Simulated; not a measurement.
# FeCo3: tests of the settings

Aim, for FeCo3: sweep the ratio of density to wavefunction cutoff, then make a cell with atoms moved and axes strained at random.

Computed with an electronic-structure code (DFT PBE, scalar-relativistic, plane waves, PAW, unless a step's input says otherwise).

1 further run of the same task is left out (set aside as unsound or not needed).

## Step 1: The starting structure

Symmetry: Pm-3m, No. 221, cubic system. Conventional cell: a = 3.536 Å, b = 3.536 Å, c = 3.536 Å, α = 90.00°, β = 90.00°, γ = 90.00°. Around Fe (site symmetry m-3m) lie 12 Co at 2.50 Å. Around Co (site symmetry 4/mmm) lie 4 Fe at 2.50 Å and 8 Co at 2.50 Å.

As a file:

```cif
data_structure
_symmetry_space_group_name_H-M 'Pm-3m'
_symmetry_Int_Tables_number 221
_cell_length_a 3.5357
_cell_length_b 3.5357
_cell_length_c 3.5357
_cell_angle_alpha 90.000
_cell_angle_beta 90.000
_cell_angle_gamma 90.000
_cell_volume 44.20
loop_
_atom_site_label
_atom_site_type_symbol
_atom_site_symmetry_multiplicity
_atom_site_Wyckoff_symbol
_atom_site_fract_x
_atom_site_fract_y
_atom_site_fract_z
_atom_site_occupancy
Fe1 Fe 1 a 0.00000 0.00000 0.00000 1
Co1 Co 3 c 0.50000 0.50000 0.00000 1
```

The structure comes from the Materials Project (structure only); it is used as listed.

## Step 2: The base run, which the others are set against

Input file input.yaml:

```yaml
crystal:
  lattice:
    - [3.53570262, 0.0, 0.0]
    - [0.0, 3.53570262, 0.0]
    - [0.0, 0.0, 3.53570262]
  atoms:
    - { symbol: Fe, position: [0.0, 0.0, 0.0], spin: 2.92 }
    - { symbol: Co, position: [0.5, 0.5, 0.0], spin: 1.9 }
    - { symbol: Co, position: [0.5, 0.0, 0.5], spin: 1.9 }
    - { symbol: Co, position: [0.0, 0.5, 0.5], spin: 1.9 }
basis:
  ecutwfc: 420
kpoints:
  mp_grid: { grid: [12, 12, 12] }
hamiltonian:
  xc: pbe
scf:
  occupations: { method: gaussian, width: 0.1 }
output:
  forces: true
  stress: true
  eigenvalues: true
  populations: true
  write_density: true
  write_potential: true
  elf: true
  volumetric_format: npy
magnetization:
  spin_polarized: true
```

It was run beforehand and gave: -4964.7224 eV/atom at zero smearing, pressure 1.57 GPa, largest force 0.000 eV/Å, no gap on the mesh, site moments Fe +2.61, Co +1.68 (×3) μB, in 14 SCF cycles and 29 s.

## Step 3: Ratio of density to wavefunction cutoff set to 2

Input file input.yaml:

```yaml
crystal:
  lattice:
    - [3.53570262, 0.0, 0.0]
    - [0.0, 3.53570262, 0.0]
    - [0.0, 0.0, 3.53570262]
  atoms:
    - { symbol: Fe, position: [0.0, 0.0, 0.0], spin: 2.88 }
    - { symbol: Co, position: [0.5, 0.5, 0.0], spin: 1.85 }
    - { symbol: Co, position: [0.5, 0.0, 0.5], spin: 1.85 }
    - { symbol: Co, position: [0.0, 0.5, 0.5], spin: 1.85 }
basis:
  ecutwfc: 420
  ecutrho_ratio: 2
kpoints:
  mp_grid: { grid: [12, 12, 12] }
hamiltonian:
  xc: pbe
scf:
  occupations: { method: gaussian, width: 0.1 }
output:
  forces: true
  stress: true
  eigenvalues: true
  populations: true
magnetization:
  spin_polarized: true
```

Launch:

```console
> dft run input.yaml --threads 1 --pin off --max-ram 2560MiB --backend cpu --events-out ev --progress --plain --runs-dir out
```

Log (excerpt; [...] marks lines left out):

```text
Warning: basis.ecutrho_ratio = 2 (ecutrho = 840 eV) is below the records' recommended 1680 eV
settings of this run that can trade accuracy for cost: basis.ecutrho_ratio < 4. Do not mix this run's numbers with those of runs without the same settings; the input reference describes each key
Warning: RAYON_NUM_THREADS=1 ignored (pool sized by the plan → 1); use --threads N
[...]
Pseudopotentials: kind: paw
Pseudopotential: Fe, paw, valence charge 16, recommended cutoff 420 eV (normal), Fe.paw
Pseudopotential: Co, paw, valence charge 17, recommended cutoff 420 eV (normal), Co.paw
Functional definition: PBE
[...]
Crystal: 4 atoms, lattice volume = 44.201 Å³
Basis set: ecut = 420 eV, 847 PW (Γ), exchange–correlation on 40×40×40 points (8 copies of the dense FFT grid, shifted against one another)
Bands: 46, of which v1, the nominal top of the filled ones, is band 34 counted from 1 (33 counted from 0)
Symmetry: 48 space group operations
Space group: Pm-3m (ITA 221), of the structure as read, at distance tolerance 3.5e-5 Å
Magnetic group: BNS 221.92 (UNI 1594), of the structure as read, at distance tolerance 3.5e-5 Å
k-points: 84 of 1728
[...]
Starting moments: Σ|m| = 8.43 μB on 4 of 4 sites
[...]
SCF iter   1: F=—  HF=-19857.906789 eV  |F-HF|=—  |Δ(HF+E_count)|=         —  Δρ=8.34e-2 (↑5.65e-2 ↓8.34e-2)  dr2=4.64e0  dr2_m=2.78e-1  M=7.457 μB ∫|m|=7.715 μB  β_m=0.30  ethr=3.10e-3  ⟨swp⟩=5.5  Hψ=24726  notcnv=0  defer=161
[...]
SCF converged after 14 iterations
Magnetization: 7.4152 μB (37.2076 up, 29.7924 down)
Absolute magnetization: 7.9891 μB (∫|ρ↑−ρ↓|, with the PAW one-centre terms)
Spin contamination: 0.1282 ħ² per cell (⟨S²⟩ above its minimum at these occupations)
Per-site moments (μB) at R_I (Å): [(2.6151044365578584, 1.0312992107801802), (1.6822588924760231, 1.0312992107801802), (1.6822588924760242, 1.0312992107801802), (1.6822588924760231, 1.0312992107801802)]
Free energy (F): -19858.938386 eV
[...]
E sigma→0 (E₀):  -19858.928175 eV
Entropy (-TS):   -0.020422 eV (-5.105 meV/atom)
Fermi energy:    18.579129 eV
[...]
--- Forces (eV/Å), atoms counted from 1 ---
  atom   1  Fe    -0.00000000    -0.00000000     0.00000000
  atom   2  Co     0.00000000    -0.00000000     0.00000000
  atom   3  Co    -0.00000000    -0.00000000     0.00000000
  atom   4  Co     0.00000000     0.00000000    -0.00000000
[...]
--- Stress (GPa, compression-positive) ---
        2.516604       0.000000       0.000000
        0.000000       2.516604       0.000000
       -0.000000       0.000000       2.516604
  P = ⅓ Tr σ = 2.5166 GPa (25.166 kbar)
--- Band table (eV; the first three rows and the last of 168) ---
[...]
--- Löwdin populations: 4 sites ---
  site symbol       q [e]    m [muB]
     0     Fe     15.7864     2.6606
     1     Co     16.7704     1.6717
     2     Co     16.7704     1.6717
     3     Co     16.7704     1.6717
  spilling = 0.013470 (of n_electrons = 67.000000)
settings of this run that can trade accuracy for cost: basis.ecutrho_ratio < 4. Do not mix this run's numbers with those of runs without the same settings; the input reference describes each key
```

It took 47 s on 1 thread of Arm Neoverse V2, shared host; peak memory 0.62 GiB.

Read-out: -4964.7320 eV/atom at zero smearing, pressure 2.52 GPa and no gap on the mesh. Site moments in spheres: Fe +2.62, Co +1.68 (×3) μB; cell moment 7.42 μB. The log warns that the cutoff lies under the recommended one.

## Step 4: Ratio of density to wavefunction cutoff set to 3

Edit input.yaml of step 3 so:

```diff
@@ -12,3 +12,3 @@
   ecutwfc: 420
-  ecutrho_ratio: 2
+  ecutrho_ratio: 3
 kpoints:
```

Launch:

```console
> dft run input.yaml --threads 1 --pin off --max-ram 2560MiB --backend cpu --events-out ev --progress --plain --runs-dir out
```

Log:

```text
Warning: basis.ecutrho_ratio = 3 (ecutrho = 1260 eV) is below the records' recommended 1680 eV
settings of this run that can trade accuracy for cost: basis.ecutrho_ratio < 4. Do not mix this run's numbers with those of runs without the same settings; the input reference describes each key
Warning: RAYON_NUM_THREADS=1 ignored (pool sized by the plan → 1); use --threads N
Engine: dft, aarch64-unknown-linux-gnu
[... 4 set-up lines as earlier in the session ...]
  parameter kappa = 0.804
  parameter beta = 0.06672455060314922
  exchange = pbe_x(kappa = kappa, mu = beta*pi^2/3)
  correlation = pbe_c(beta = beta)
Crystal: 4 atoms, lattice volume = 44.201 Å³
Basis set: ecut = 420 eV, 847 PW (Γ), exchange–correlation on 48×48×48 points (8 copies of the dense FFT grid, shifted against one another)
Bands: 46, of which v1, the nominal top of the filled ones, is band 34 counted from 1 (33 counted from 0)
[... 2 set-up lines as earlier in the session ...]
Magnetic group: BNS 221.92 (UNI 1594), of the structure as read, at distance tolerance 3.5e-5 Å
k-points: 84 of 1728
Non-local potential: Fe, projectors of the file, l = 0: 3, l = 1: 2, l = 2: 3, l = 3: 1
Non-local potential: Co, projectors of the file, l = 0: 3, l = 1: 2, l = 2: 3, l = 3: 1
PAW form: soft (Blöchl's): semilocal exchange-correlation on the pseudo side does not see the compensation charge
PAW one-centre angular grid: Fe, 590 points (default); XC on 64 Gauss nodes
PAW one-centre angular grid: Co, 590 points (default); XC on 64 Gauss nodes
Initial density: superposition of atomic densities (chi_scale 0.1, normalization cell)
Starting moments: Σ|m| = 8.43 μB on 4 of 4 sites
Initial wavefunctions: pseudopotential atomic-orbital guess
Functional: x = pbe(κ = 0.804, μ = 0.2195149727645171), c = pbe(β = 0.06672455060314922)
SCF iter   1: F=—  HF=-19857.871809 eV  |F-HF|=—  |Δ(HF+E_count)|=         —  Δρ=8.34e-2 (↑5.66e-2 ↓8.34e-2)  dr2=4.65e0  dr2_m=2.78e-1  M=7.456 μB ∫|m|=7.673 μB  β_m=0.30  ethr=3.10e-3  ⟨swp⟩=5.5  Hψ=24692  notcnv=0  defer=162
Mixer restart at iter 1: flushing history
preconditioner: auto → Kerker (q_TF=auto, 2.924 Å⁻¹)  [metal: Δε(μ)=0.005 eV  Ē_g=8.779 eV  σ=0.100 eV  W_gap=0.03  n_scr=18 (ndim 8)  ℏωp=33.0 eV  f_vac=0.000  D(μ)=4.98/eV (n_scr^D=80)]
spin=Collinear: Kerker preconditioning applied to the charge; magnetization (m = ρ↑ − ρ↓) channel mixes plain (no charge-response kernel on spin).
SCF iter   2: F=—  HF=-19856.406797 eV  |F-HF|=—  |Δ(HF+E_count)|=    1.47e0  Δρ=4.07e-2 (↑1.67e-2 ↓4.07e-2)  dr2=3.41e-1  dr2_m=2.87e-1  M=7.781 μB ∫|m|=8.072 μB  β_m=0.35  ethr=3.10e-3  ⟨swp⟩=2.3  Hψ=12502  notcnv=0  defer=774
SCF iter   3: F=—  HF=-19857.470619 eV  |F-HF|=—  |Δ(HF+E_count)|=    1.06e0  Δρ=2.09e-2 (↑2.09e-2 ↓1.59e-2)  dr2=4.02e-2  dr2_m=1.12e-1  M=7.731 μB ∫|m|=8.102 μB  β_m=0.58  ethr=5.09e-4  ⟨swp⟩=2.0  Hψ=9176  notcnv=0  defer=777
SCF iter   4: F=—  HF=-19858.586584 eV  |F-HF|=—  |Δ(HF+E_count)|=    1.12e0  Δρ=1.71e-2 (↑1.71e-2 ↓1.11e-2)  dr2=1.53e-1  dr2_m=2.17e-2  M=7.588 μB ∫|m|=8.050 μB  β_m=0.79  ethr=6.00e-5  ⟨swp⟩=2.0  Hψ=14902  notcnv=0  defer=776
SCF iter   5: F=—  HF=-19858.893089 eV  |F-HF|=—  |Δ(HF+E_count)|=   3.07e-1  Δρ=1.06e-2 (↑1.06e-2 ↓4.86e-3)  dr2=6.24e-2  dr2_m=5.36e-3  M=7.470 μB ∫|m|=7.996 μB  β_m=0.60  ethr=6.00e-5  ⟨swp⟩=2.0  Hψ=15175  notcnv=0  defer=777
SCF iter   6: F=—  HF=-19858.897296 eV  |F-HF|=—  |Δ(HF+E_count)|=   4.21e-3  Δρ=2.82e-3 (↑2.82e-3 ↓1.46e-3)  dr2=3.48e-3  dr2_m=9.63e-4  M=7.428 μB ∫|m|=7.963 μB  β_m=0.80  ethr=6.00e-5  ⟨swp⟩=2.0  Hψ=13340  notcnv=0  defer=782
SCF iter   7: F=—  HF=-19858.900656 eV  |F-HF|=—  |Δ(HF+E_count)|=   3.36e-3  Δρ=1.30e-3 (↑4.39e-4 ↓1.30e-3)  dr2=1.13e-3  dr2_m=1.12e-4  M=7.419 μB ∫|m|=7.970 μB  β_m=0.89  ethr=5.20e-6  ⟨swp⟩=2.0  Hψ=11736  notcnv=0  defer=782
SCF iter   8: F=—  HF=-19858.900554 eV  |F-HF|=—  |Δ(HF+E_count)|=   1.02e-4  Δρ=3.61e-4 (↑2.83e-4 ↓3.61e-4)  dr2=1.37e-4  dr2_m=4.10e-6  M=7.417 μB ∫|m|=7.969 μB  β_m=0.95  ethr=1.69e-6  ⟨swp⟩=1.6  Hψ=8634  notcnv=0  defer=782
SCF iter   9: F=—  HF=-19858.900585 eV  |F-HF|=—  |Δ(HF+E_count)|=   3.06e-5  Δρ=2.58e-4 (↑1.48e-4 ↓2.58e-4)  dr2=4.32e-5  dr2_m=4.29e-6  M=7.414 μB ∫|m|=7.967 μB  β_m=0.97  ethr=2.04e-7  ⟨swp⟩=2.0  Hψ=10477  notcnv=0  defer=782
SCF iter  10: F=—  HF=-19858.900589 eV  |F-HF|=—  |Δ(HF+E_count)|=   4.14e-6  Δρ=8.84e-5 (↑8.84e-5 ↓4.82e-5)  dr2=4.09e-6  dr2_m=2.13e-7  M=7.414 μB ∫|m|=7.967 μB  β_m=0.90  ethr=6.45e-8  ⟨swp⟩=1.6  Hψ=9110  notcnv=0  defer=782
SCF iter  11: F=—  HF=-19858.900588 eV  |F-HF|=—  |Δ(HF+E_count)|=   1.02e-6  Δρ=3.62e-5 (↑3.23e-5 ↓3.62e-5)  dr2=1.26e-6  dr2_m=7.97e-9  M=7.414 μB ∫|m|=7.967 μB  β_m=0.90  ethr=6.11e-9  ⟨swp⟩=2.0  Hψ=12870  notcnv=0  defer=782
SCF iter  12: F=—  HF=-19858.900588 eV  |F-HF|=—  |Δ(HF+E_count)|=   9.61e-8  Δρ=2.27e-5 (↑8.82e-6 ↓2.27e-5)  dr2=3.15e-7  dr2_m=2.92e-8  M=7.414 μB ∫|m|=7.967 μB  β_m=0.95  ethr=1.88e-9  ⟨swp⟩=2.0  Hψ=10082  notcnv=0  defer=782
SCF iter  13: F=—  HF=-19858.900588 eV  |F-HF|=—  |Δ(HF+E_count)|=   5.24e-9  Δρ=4.52e-6 (↑2.22e-6 ↓4.52e-6)  dr2=1.44e-8  dr2_m=7.22e-10  M=7.414 μB ∫|m|=7.967 μB  β_m=0.98  ethr=4.70e-10  ⟨swp⟩=1.6  Hψ=8446  notcnv=0  defer=782
SCF iter  14: F=-19858.900588 eV  HF=-19858.900588 eV  |F-HF|=1.75e-10  |Δ(HF+E_count)|=  2.36e-10  Δρ=5.63e-7 (↑5.63e-7 ↓2.07e-7)  dr2=8.61e-11  dr2_m=3.26e-11  M=7.414 μB ∫|m|=7.967 μB  ethr=2.15e-11  ⟨swp⟩=6.4  Hψ=29363  notcnv=0
SCF 1 converged in 14 iterations: F = -19858.900588 eV  dr2 = 8.61e-11
SCF converged after 14 iterations
Magnetization: 7.4141 μB (37.2071 up, 29.7929 down)
Absolute magnetization: 7.9688 μB (∫|ρ↑−ρ↓|, with the PAW one-centre terms)
Spin contamination: 0.1279 ħ² per cell (⟨S²⟩ above its minimum at these occupations)
Per-site moments (μB) at R_I (Å): [(2.614548547490768, 1.0312992107801802), (1.678779162847432, 1.0312992107801802), (1.6787791628474313, 1.0312992107801802), (1.6787791628474316, 1.0312992107801802)]
Free energy (F): -19858.900588 eV
Harris-Foulkes:  -19858.900588 eV  (|F-HF|=1.75e-10)
Internal energy: -19858.880151 eV  (E = F + TS)
E sigma→0 (E₀):  -19858.890369 eV
Entropy (-TS):   -0.020437 eV (-5.109 meV/atom)
Fermi energy:    18.579138 eV
--- Per-component energies (eV) ---
  E_band       = -950.960163
  E_kinetic    = 1710.566956
  E_local      = -10615.989302  (includes V_loc(G=0)·N_el)
  E_nonlocal   = 1582.633839
  E_hartree    = 4452.456768
  E_xc         = -594.648112
  E_vxc        = -767.010281  (∫ρ·V_xc dr)
  E_paw        = -5912.853818  (= ΣΔE_a)
  E_vpaw       = -1766.076016  (= ΣTr[D̂ρ^β])
  E_aug_tail   = 0.000692  (compensation charges beyond the density's cutoff)
  E_ewald      = -10481.047173
  E_smearing   = -0.020437  (= −TS)
  E_closure    = -0.000000  (closes the sum)
  Σ components = -19858.900588   (vs F -19858.900588, Δ=0.00e0)
--- Forces (eV/Å), atoms counted from 1 ---
  atom   1  Fe    -0.00000000     0.00000000     0.00000000
  atom   2  Co     0.00000000     0.00000000     0.00000000
  atom   3  Co     0.00000000    -0.00000000     0.00000000
  atom   4  Co     0.00000000    -0.00000000     0.00000000
  max |Σ_I F_I| component: 1.68e-28 eV/Å
--- Stress (GPa, compression-positive) ---
        1.585438       0.000000       0.000000
        0.000000       1.585438       0.000000
       -0.000000       0.000000       1.585438
  P = ⅓ Tr σ = 1.5854 GPa (15.854 kbar)
--- Band table (eV; the first three rows and the last of 168) ---
  k-point 0 ↑: bands = ["-77.4459", "-77.3954", "-77.3954", "-69.7970", "-40.8015", "-40.8015", "-40.8015", "-40.6274", "-40.6274", "-40.6274", "-40.5881", "-40.5881", "-40.5881", "-35.8371", "-35.8371", "-35.8371", "9.6271", "13.2794", "13.2794", "13.4095", "14.0173", "14.0173", "14.0173", "15.9959", "15.9959", "15.9959", "16.9979", "16.9979", "17.7474", "17.8345", "17.8345", "18.1443", "18.1443", "18.1443", "18.3589", "18.3589", "18.3589", "21.0503", "21.0503", "21.0503", "28.0823", "28.0823", "28.1950", "33.0365", "33.0365", "33.0365"]
  k-point 1 ↑: bands = ["-77.4453", "-77.3962", "-77.3954", "-69.7970", "-40.7997", "-40.7997", "-40.7984", "-40.6279", "-40.6279", "-40.6276", "-40.5915", "-40.5893", "-40.5893", "-35.8376", "-35.8372", "-35.8372", "9.7189", "13.3086", "13.3289", "13.4494", "14.0478", "14.0527", "14.0527", "15.9584", "16.0246", "16.0246", "16.9636", "17.0108", "17.7119", "17.7902", "17.8110", "17.9678", "17.9678", "18.1444", "18.2410", "18.2410", "18.3589", "20.5878", "21.3633", "21.3633", "28.0990", "28.1654", "28.7213", "32.6911", "32.6911", "32.7604"]
  k-point 2 ↑: bands = ["-77.4431", "-77.3984", "-77.3953", "-69.7970", "-40.7945", "-40.7945", "-40.7893", "-40.6297", "-40.6297", "-40.6280", "-40.6012", "-40.5925", "-40.5925", "-35.8391", "-35.8375", "-35.8375", "9.9909", "13.3694", "13.4706", "13.5766", "14.1379", "14.1592", "14.1592", "15.8496", "16.1103", "16.1103", "16.8656", "17.0492", "17.4682", "17.4682", "17.5940", "17.6619", "17.7581", "18.0595", "18.0595", "18.1447", "18.3591", "19.5341", "22.1077", "22.1077", "28.1519", "28.2103", "30.1774", "31.6468", "31.6468", "32.0913"]
  k-point 83 ↓: bands = ["-75.3546", "-75.3546", "-75.3546", "-66.7383", "-38.8752", "-38.7565", "-38.7565", "-38.7565", "-38.5934", "-38.5934", "-38.5635", "-38.5635", "-38.5635", "-32.8545", "-32.8545", "-32.8545", "14.4056", "14.4056", "14.4056", "14.4889", "17.5671", "17.5671", "17.5671", "17.7116", "17.7116", "17.7116", "17.8666", "17.8666", "18.1759", "18.3151", "18.3151", "18.3151", "19.8396", "19.8396", "19.8396", "20.2740", "20.2740", "20.2740", "20.4084", "20.4084", "25.8898", "25.8898", "25.8898", "26.1643", "39.3889", "39.3889"]
--- Löwdin populations: 4 sites ---
  site symbol       q [e]    m [muB]
     0     Fe     15.7864     2.6604
     1     Co     16.7704     1.6713
     2     Co     16.7704     1.6713
     3     Co     16.7704     1.6713
  spilling = 0.013468 (of n_electrons = 67.000000)
settings of this run that can trade accuracy for cost: basis.ecutrho_ratio < 4. Do not mix this run's numbers with those of runs without the same settings; the input reference describes each key
```

Run time: 29 s. Hardware: 1 thread of Arm Neoverse V2, shared host; peak memory 0.58 GiB.

This run gives -4964.7226 eV/atom at zero smearing, pressure 1.59 GPa and no gap on the mesh. Site moments in spheres: Fe +2.61, Co +1.68 (×3) μB; cell moment 7.41 μB. The log warns that the cutoff lies under the recommended one.

[end of part 1 of 2]
